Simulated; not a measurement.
# C3H7AlF2O: one molecule under many settings, part 2 of 2

Gaussian basis; the settings change from run to run. Earlier steps stand in the parts before.

### Step 6. CAM-B3LYP/def2-TZVPD

This run has D3(BJ) with three-body dispersion, high accuracy.

Contents of in.yaml:

```yaml
crystal:
  periodic: [false, false, false]
  atoms:
    - {symbol: C, position_ang: [-0.402072, -1.299729, 0.734153]}
    - {symbol: C, position_ang: [0.645499, -0.262089, 0.383311]}
    - {symbol: C, position_ang: [1.059010, -0.335052, -1.072993]}
    - {symbol: O, position_ang: [0.182674, 1.035336, 0.701225]}
    - {symbol: Al, position_ang: [-1.079922, 2.000652, 0.205213]}
    - {symbol: F, position_ang: [-2.176271, 1.525531, -0.918809]}
    - {symbol: F, position_ang: [-1.254148, 3.491281, 0.853622]}
    - {symbol: H, position_ang: [-0.021980, -2.310046, 0.565741]}
    - {symbol: H, position_ang: [-0.689103, -1.214106, 1.784212]}
    - {symbol: H, position_ang: [-1.294243, -1.167059, 0.113531]}
    - {symbol: H, position_ang: [1.530404, -0.429090, 1.009501]}
    - {symbol: H, position_ang: [1.802739, 0.431924, -1.298620]}
    - {symbol: H, position_ang: [1.492710, -1.310139, -1.306840]}
    - {symbol: H, position_ang: [0.191702, -0.186613, -1.724544]}
basis:
  gaussian: {orbitals: def2-TZVPD}
hamiltonian: {xc: {name: CAM-B3LYP}, dispersion: d3bjatm}
accuracy: high
```

On the command line:

```console
$ dft run in.yaml --threads 4 --pin off --events-out ev --progress --plain --max-ram 11315MiB
```

Standard output, shortened:

```text
Functional definition: CAM-B3LYP
  name "CAM-B3LYP"
  cite "Yanai, Tew & Handy, Chem. Phys. Lett. 393, 51 (2004) doi:10.1016/j.cplett.2004.06.011"
  cite "Iikura, Tsuneda, Yanai & Hirao, J. Chem. Phys. 115, 3540 (2001) doi:10.1063/1.1383587"
  cite "Becke, Phys. Rev. A 38, 3098 (1988) doi:10.1103/PhysRevA.38.3098"
  cite "Lee, Yang & Parr, Phys. Rev. B 37, 785 (1988) doi:10.1103/PhysRevB.37.785"
  cite "Vosko, Wilk & Nusair, Can. J. Phys. 58, 1200 (1980) doi:10.1139/p80-159"
[...]
  # Exact exchange under (alpha + beta erf(omega r))/r, Becke's under what is left of 1/r.
[...]
5465 factors; integrals over basis functions are off by at most 1.7e-8 eV
890 factors; integrals over basis functions are off by at most 1.7e-9 eV
[...]
mean field -17310.26598329 eV, -636.1405415661 hartree, gradient 9.6e-8 eV, S^2 0.000000; 0 other end points of the search recorded, 0 dependent functions left out
reference -17310.26600996 eV, -636.1405425463 hartree; 32, 32 occupied and 305, 305 virtual orbitals, 5465 factors
Total energy: -17310.49633313 eV, -636.1490067666 hartree
```

Wall time 39 s (4 threads of Arm Neoverse V2, shared host); peak memory 4.5 GiB.

### Step 7. wB97X-V/cc-pVDZ

Set apart from the defaults: coordinates scaled by 1.12.

Contents of in.yaml:

```yaml
crystal:
  periodic: [false, false, false]
  atoms:
    - {symbol: C, position_ang: [-0.450321, -1.455696, 0.822251]}
    - {symbol: C, position_ang: [0.722959, -0.293539, 0.429308]}
    - {symbol: C, position_ang: [1.186091, -0.375259, -1.201752]}
    - {symbol: O, position_ang: [0.204594, 1.159576, 0.785372]}
    - {symbol: Al, position_ang: [-1.209513, 2.240730, 0.229839]}
    - {symbol: F, position_ang: [-2.437424, 1.708594, -1.029067]}
    - {symbol: F, position_ang: [-1.404645, 3.910234, 0.956057]}
    - {symbol: H, position_ang: [-0.024618, -2.587251, 0.633629]}
    - {symbol: H, position_ang: [-0.771796, -1.359799, 1.998317]}
    - {symbol: H, position_ang: [-1.449552, -1.307106, 0.127155]}
    - {symbol: H, position_ang: [1.714052, -0.480580, 1.130641]}
    - {symbol: H, position_ang: [2.019067, 0.483755, -1.454455]}
    - {symbol: H, position_ang: [1.671836, -1.467356, -1.463661]}
    - {symbol: H, position_ang: [0.214707, -0.209007, -1.931489]}
basis:
  gaussian: {orbitals: cc-pVDZ}
hamiltonian: {xc: {name: wB97X-V}}
```

Same command.

Standard output, shortened:

```text
Functional definition: wB97X-V
  name "wB97X-V"
  cite "Mardirossian & Head-Gordon, Phys. Chem. Chem. Phys. 16, 9904 (2014) doi:10.1039/C3CP54374A"
  cite "Becke, J. Chem. Phys. 107, 8554 (1997) doi:10.1063/1.475007"
  cite "Vydrov & Van Voorhis, J. Chem. Phys. 133, 244103 (2010) doi:10.1063/1.3521275"
[...]
      + integral(e_c_pw_opposite_spin*poly(b97_u_opposite, cos0, cos1)) + vv10(b, c)
1622 factors; their error is unknown
391 factors; integrals over basis functions are off by at most 6.5e-6 eV
[...]
mean field -17300.59663421 eV, -635.7851995416 hartree, gradient 8.1e-5 eV, S^2 0.000000; 0 other end points of the search recorded, 0 dependent functions left out
reference -17300.59663165 eV, -635.7851994475 hartree; 32, 32 occupied and 105, 105 virtual orbitals, 1622 factors
Total energy: -17300.59663165 eV, -635.7851994475 hartree
```

Wall time 6 s (4 threads of Arm Neoverse V2, shared host); peak memory 0.42 GiB.

### Step 8. PBE/STO-3G

Set apart from the defaults: atoms shaken by 0.08 Å, finite nuclei, D3(BJ) dispersion.

Contents of in.yaml:

```yaml
crystal:
  periodic: [false, false, false]
  atoms:
    - {symbol: C, position_ang: [-0.383878, -1.269925, 0.929833]}
    - {symbol: C, position_ang: [0.628411, -0.094518, 0.401257]}
    - {symbol: C, position_ang: [1.200756, -0.263074, -1.156901]}
    - {symbol: O, position_ang: [0.170714, 0.999023, 0.664369]}
    - {symbol: Al, position_ang: [-1.210088, 2.136158, 0.324316]}
    - {symbol: F, position_ang: [-2.154295, 1.457594, -0.906701]}
    - {symbol: F, position_ang: [-1.277655, 3.636700, 0.963380]}
    - {symbol: H, position_ang: [-0.036677, -2.298917, 0.574134]}
    - {symbol: H, position_ang: [-0.656627, -1.208760, 1.864470]}
    - {symbol: H, position_ang: [-1.320242, -1.297969, 0.145943]}
    - {symbol: H, position_ang: [1.531349, -0.415702, 1.044323]}
    - {symbol: H, position_ang: [2.029803, 0.363610, -1.438207]}
    - {symbol: H, position_ang: [1.543698, -1.243504, -1.229893]}
    - {symbol: H, position_ang: [0.167010, -0.225042, -1.833322]}
basis:
  gaussian: {orbitals: STO-3G, nuclear_model: gaussian}
hamiltonian: {xc: {name: PBE}, dispersion: d3bj}
```

The command is unchanged.

Standard output:

```text
Functional definition: PBE
  name "PBE"
  cite "Perdew, Burke & Ernzerhof, Phys. Rev. Lett. 77, 3865 (1996) doi:10.1103/PhysRevLett.77.3865"
  parent pbe
  parameter kappa = 0.804
  parameter beta = 0.06672455060314922
  exchange = pbe_x(kappa = kappa, mu = beta*pi^2/3)
  correlation = pbe_c(beta = beta)
630 factors; integrals over basis functions are off by at most 3.1e-5 eV
mean field evaluation 1: about -17057.8604 eV, gradient 3.3e1 eV
mean field evaluation 2: about -17048.9878 eV, gradient 6.4e1 eV
mean field evaluation 4: about -17061.5908 eV, gradient 5.6e0 eV
mean field evaluation 8: about -17061.5449 eV, gradient 1.5e-1 eV
mean field evaluation 16: about -17061.5450 eV, gradient 3.2e-5 eV
mean field -17061.54495935 eV, -627.0002125254 hartree, gradient 3.2e-5 eV, S^2 0.000000; 0 other end points of the search recorded, 0 dependent functions left out
reference -17061.54498490 eV, -627.0002134647 hartree; 32, 32 occupied and 14, 14 virtual orbitals, 630 factors
Total energy: -17061.82188043 eV, -627.0103891876 hartree
```

Wall time 0.6 s (4 threads of Arm Neoverse V2, shared host).

### Step 9. revPBE0/def2-TZVP

This run has charge -1, multiplicity 2.

Contents of in.yaml:

```yaml
crystal:
  periodic: [false, false, false]
  atoms:
    - {symbol: C, position_ang: [-0.402072, -1.299729, 0.734153]}
    - {symbol: C, position_ang: [0.645499, -0.262089, 0.383311]}
    - {symbol: C, position_ang: [1.059010, -0.335052, -1.072993]}
    - {symbol: O, position_ang: [0.182674, 1.035336, 0.701225]}
    - {symbol: Al, position_ang: [-1.079922, 2.000652, 0.205213]}
    - {symbol: F, position_ang: [-2.176271, 1.525531, -0.918809]}
    - {symbol: F, position_ang: [-1.254148, 3.491281, 0.853622]}
    - {symbol: H, position_ang: [-0.021980, -2.310046, 0.565741]}
    - {symbol: H, position_ang: [-0.689103, -1.214106, 1.784212]}
    - {symbol: H, position_ang: [-1.294243, -1.167059, 0.113531]}
    - {symbol: H, position_ang: [1.530404, -0.429090, 1.009501]}
    - {symbol: H, position_ang: [1.802739, 0.431924, -1.298620]}
    - {symbol: H, position_ang: [1.492710, -1.310139, -1.306840]}
    - {symbol: H, position_ang: [0.191702, -0.186613, -1.724544]}
basis:
  gaussian: {orbitals: def2-TZVP}
total_charge: -1
magnetization: {spin_polarized: true, initial_magnetization: 1}
hamiltonian: {xc: {name: revPBE0}}
```

Same command.

Standard output, shortened:

```text
Functional definition: revPBE0
  name "revPBE0"
  cite "Zhang & Yang, Phys. Rev. Lett. 80, 890 (1998) doi:10.1103/PhysRevLett.80.890"
  cite "Adamo & Barone, J. Chem. Phys. 110, 6158 (1999) doi:10.1063/1.478522"
  cite "Perdew, Burke & Ernzerhof, Phys. Rev. Lett. 77, 3865 (1996) doi:10.1103/PhysRevLett.77.3865"
[...]
1590 factors; their error is unknown
[...]
mean field -17306.02621796 eV, -635.9847330640 hartree, gradient 6.4e-5 eV, S^2 0.753319; 0 other end points of the search recorded, 0 dependent functions left out
reference -17306.02627098 eV, -635.9847350125 hartree; 33, 32 occupied and 232, 233 virtual orbitals, 1590 factors
Total energy: -17306.02627098 eV, -635.9847350125 hartree
```

It took 9 s on 4 threads of Arm Neoverse V2, shared host; peak memory 1 GiB.

⟨S²⟩ 0.753.

### Step 10. rPW86-PBE/cc-pVTZ

This run has atoms shaken by 0.03 Å, density fitting with cc-pVTZ-jkfit, D3(BJ) dispersion.

Contents of in.yaml:

```yaml
crystal:
  periodic: [false, false, false]
  atoms:
    - {symbol: C, position_ang: [-0.388588, -1.296384, 0.676763]}
    - {symbol: C, position_ang: [0.684033, -0.297328, 0.455415]}
    - {symbol: C, position_ang: [1.024169, -0.325069, -1.095401]}
    - {symbol: O, position_ang: [0.233096, 1.066122, 0.738818]}
    - {symbol: Al, position_ang: [-1.059494, 2.006326, 0.168460]}
    - {symbol: F, position_ang: [-2.230833, 1.503638, -0.913103]}
    - {symbol: F, position_ang: [-1.275055, 3.428971, 0.920848]}
    - {symbol: H, position_ang: [-0.047140, -2.335821, 0.535786]}
    - {symbol: H, position_ang: [-0.665839, -1.244961, 1.784014]}
    - {symbol: H, position_ang: [-1.309444, -1.163222, 0.080487]}
    - {symbol: H, position_ang: [1.530152, -0.411314, 0.990012]}
    - {symbol: H, position_ang: [1.792873, 0.417978, -1.312994]}
    - {symbol: H, position_ang: [1.455182, -1.327651, -1.332898]}
    - {symbol: H, position_ang: [0.151502, -0.190820, -1.717546]}
basis:
  gaussian: {orbitals: cc-pVTZ, fitting: {mean_field: cc-pVTZ-jkfit}}
hamiltonian: {xc: {name: rPW86-PBE}, dispersion: d3bj}
```

Launched as before.

Standard output:

```text
Functional definition: rPW86-PBE
  name "rPW86-PBE"
  cite "Murray, Lee & Langreth, J. Chem. Theory Comput. 5, 2754 (2009) doi:10.1021/ct900365q"
  cite "Perdew, Burke & Ernzerhof, Phys. Rev. Lett. 77, 3865 (1996) doi:10.1103/PhysRevLett.77.3865"
  parent pbe
  exchange = rpw86_x
  correlation = pbe_c
805 factors; integrals over basis functions are off by at most 8.4e-1 eV
mean field evaluation 1: about -17318.4017 eV, gradient 1.1e2 eV
mean field evaluation 2: about -17232.9215 eV, gradient 2.2e2 eV
mean field evaluation 4: about -17339.0850 eV, gradient 1.7e1 eV
mean field evaluation 8: about -17339.5461 eV, gradient 3.1e-1 eV
mean field evaluation 16: about -17339.5452 eV, gradient 1.3e-4 eV
mean field -17339.54524076 eV, -637.2165344322 hartree, gradient 4.9e-5 eV, S^2 0.000000; 0 other end points of the search recorded, 0 dependent functions left out
reference -17339.54538065 eV, -637.2165395730 hartree; 32, 32 occupied and 280, 280 virtual orbitals, 805 factors
Total energy: -17339.83976329 eV, -637.2273579353 hartree
```

Run time: 7 s. Hardware: 4 threads of Arm Neoverse V2, shared host; peak memory 0.6 GiB.

### Step 11. All runs side by side

| level | charge | multiplicity | geometry | functions | energy (eV) | time |
| --- | --- | --- | --- | --- | --- | --- |
| B2GP-PLYP/STO-3G | 0 | 1 | relaxed | 46 | -17058.234 | 6 s |
| rPW86-PBE/def2-TZVPP | 0 | 1 | scaled | 326 | -17340.082 | 11 s |
| B3LYP5/aug-cc-pVDZ | 1 | 2 | shaken | 228 | -17292.993 | 34 s |
| MP2/def2-TZVPD | 0 | 1 | relaxed | 337 | -17280.811 | 10 s |
| CAM-B3LYP/def2-TZVPD | 0 | 1 | relaxed | 337 | -17310.496 | 39 s |
| wB97X-V/cc-pVDZ | 0 | 1 | scaled | 137 | -17300.597 | 6 s |
| PBE/STO-3G | 0 | 1 | shaken | 46 | -17061.822 | 0.6 s |
| revPBE0/def2-TZVP | -1 | 2 | relaxed | 265 | -17306.026 | 9 s |
| rPW86-PBE/cc-pVTZ | 0 | 1 | shaken | 312 | -17339.840 | 7 s |

### Step 12. Results

What follows sums up all 2 parts.

| quantity | value |
| --- | --- |
| runs | 9 |
| quickest | PBE/STO-3G, 0.6 s |
| slowest | CAM-B3LYP/def2-TZVPD, 39 s |
| spread of total energies, same state and geometry | 252.3 eV |

Run time spans a factor of 65, from PBE/STO-3G to CAM-B3LYP/def2-TZVPD. The jobs differ in tasks and options as well as level. Total energies at one charge and spin differ by 252 eV between levels, so only differences within one level mean anything. At the PBE0-D4/def2-TZVP geometry and in the same state, the sound runs without point charges leave forces up to 2.06 eV/Å (B2GP-PLYP/STO-3G), against 3.3 eV/Å where the atoms were moved.
